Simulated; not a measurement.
**Ta2Si: substituted relatives**

What happens to the structure of Ta2Si under Si → Sn, Ta → V? Each swap replaces an element on all its sites; cell and atoms are relaxed again.

Method: DFT r2SCAN, scalar-relativistic, plane waves, PAW.

1 further run of the same task is left out (set aside as unsound or not needed).

**1. The structure to begin with**

It takes space group I4/mcm (No. 140, tetragonal). Conventional cell: a = 6.168 Å, b = 6.168 Å, c = 5.049 Å, α = 90.00°, β = 90.00°, γ = 90.00°. Around Ta (site symmetry m2m) lie 4 Si at 2.63 Å and 3 Ta at 2.85 to 2.94 Å. Si (site symmetry 422) has 2 Si at 2.52 Å and 8 Ta at 2.63 Å as nearest neighbours.

Coordinates:

```cif
data_structure
_symmetry_space_group_name_H-M 'I4/mcm'
_symmetry_Int_Tables_number 140
_cell_length_a 6.1682
_cell_length_b 6.1682
_cell_length_c 5.0494
_cell_angle_alpha 90.000
_cell_angle_beta 90.000
_cell_angle_gamma 90.000
_cell_volume 192.11
loop_
_atom_site_label
_atom_site_type_symbol
_atom_site_symmetry_multiplicity
_atom_site_Wyckoff_symbol
_atom_site_fract_x
_atom_site_fract_y
_atom_site_fract_z
_atom_site_occupancy
Ta1 Ta 8 h 0.33642 0.16358 0.50000 1
Si1 Si 4 a 0.00000 0.00000 0.25000 1
```

It goes back to an entry of the Materials Project, which need not be the stable form.

It is the result of an earlier relaxation at this level (volume 16.01 Å³/atom; gap on the mesh: none (metal)).

**2. The substitution Si → Sn, Ta → V**

V2Sn starts from the relaxed positions of Ta2Si, with all lengths scaled by 0.991, a guess from tabulated radii. Atoms that may carry a moment start with parallel spins.

**3. A first look at the start (V2Sn)**

input.yaml reads:

```yaml
crystal:
  lattice:
    - [-3.0559373917, 3.0559373917, 2.5016367009]
    - [3.0559373917, -3.0559373917, 2.5016367009]
    - [3.0559373917, 3.0559373917, -2.5016367009]
  atoms:
    - { symbol: V, position: [0.6635845216, 0.8364154784, 0.5], spin: 2.0 }
    - { symbol: V, position: [0.8364154784, 0.3364154784, 0.1728309568], spin: 2.0 }
    - { symbol: V, position: [0.3364154784, 0.1635845216, 0.5], spin: 2.0 }
    - { symbol: V, position: [0.1635845216, 0.6635845216, 0.8271690432], spin: 2.0 }
    - { symbol: Sn, position: [0.25, 0.25, 0.0] }
    - { symbol: Sn, position: [0.75, 0.75, 0.0] }
basis:
  ecutwfc: 500
kpoints:
  mp_grid: { grid: [6, 6, 6] }
hamiltonian:
  xc: r2scan
scf:
  occupations: { method: gaussian, width: 0.1 }
  lower_state_search: "off"
output:
  forces: true
  stress: true
  eigenvalues: true
  populations: true
magnetization:
  spin_polarized: true
```

Run with:

```
$ dft run input.yaml --threads 1 --pin off --max-ram 2560MiB --backend cpu --events-out ev --progress --plain --runs-dir out
```

Output, cut to the lines that bear on the results:

```text
[...]
this state was not tested for a lower state beside it, because the mixer in use, unlike msr1, does not test its closes by its own steps (another_mixer; see scf.mixing.algorithm and scf.lower_state_search)
SCF converged after 29 iterations
Magnetization: 1.0668 μB (40.5334 up, 39.4666 down)
Absolute magnetization: 1.2041 μB (∫|ρ↑−ρ↓|, with the PAW one-centre terms)
Spin contamination: 0.0899 ħ² per cell (⟨S²⟩ above its minimum at these occupations)
[...]
  atom   4  V     -1.05329095    -1.05329095     0.00000000
  atom   5  Sn     0.00000000     0.00000000     0.00000000
  atom   6  Sn    -0.00000000     0.00000000     0.00000000
[...]
--- Stress (GPa, compression-positive) ---
       10.576904       0.000000      -0.000000
        0.000000      10.576904       0.000000
       -0.000000      -0.000000      36.206241
  P = ⅓ Tr σ = 19.1200 GPa (191.200 kbar)
--- Band table (eV; the first three rows and the last of 60) ---
[...]
--- Löwdin populations: 6 sites ---
  site symbol       q [e]    m [muB]
     0      V     12.6345     0.2809
     1      V     12.6345     0.2809
     2      V     12.6345     0.2809
     3      V     12.6345     0.2809
     4     Sn     14.3596    -0.0288
     5     Sn     14.3596    -0.0288
  spilling = 0.009288 (of n_electrons = 80.000000)
```

Run time: 4.5 min. Hardware: 1 thread of Intel Xeon at 2.50GHz (Skylake/Cascade Lake), shared host; peak memory 0.86 GiB.

By site:

| atom | moment in the atom's sphere (μB) | Löwdin electrons |
| --- | --- | --- |
| V1 | 0.25 | 12.63 |
| V2 | 0.25 | 12.63 |
| V3 | 0.25 | 12.63 |
| V4 | 0.25 | 12.63 |
| Sn5 | -0.01 | 14.36 |
| Sn6 | -0.01 | 14.36 |

The Löwdin counts miss 0.74 of the 80 electrons, which the atomic orbitals do not span, so they are no charges.

From the probe: pressure 19.1 GPa, largest force 1.49 eV/Å, gap on this mesh none (metal). With stress or forces this large, a rough relaxation on a coarse mesh goes ahead of the careful one.

[end of part 1 of 3]
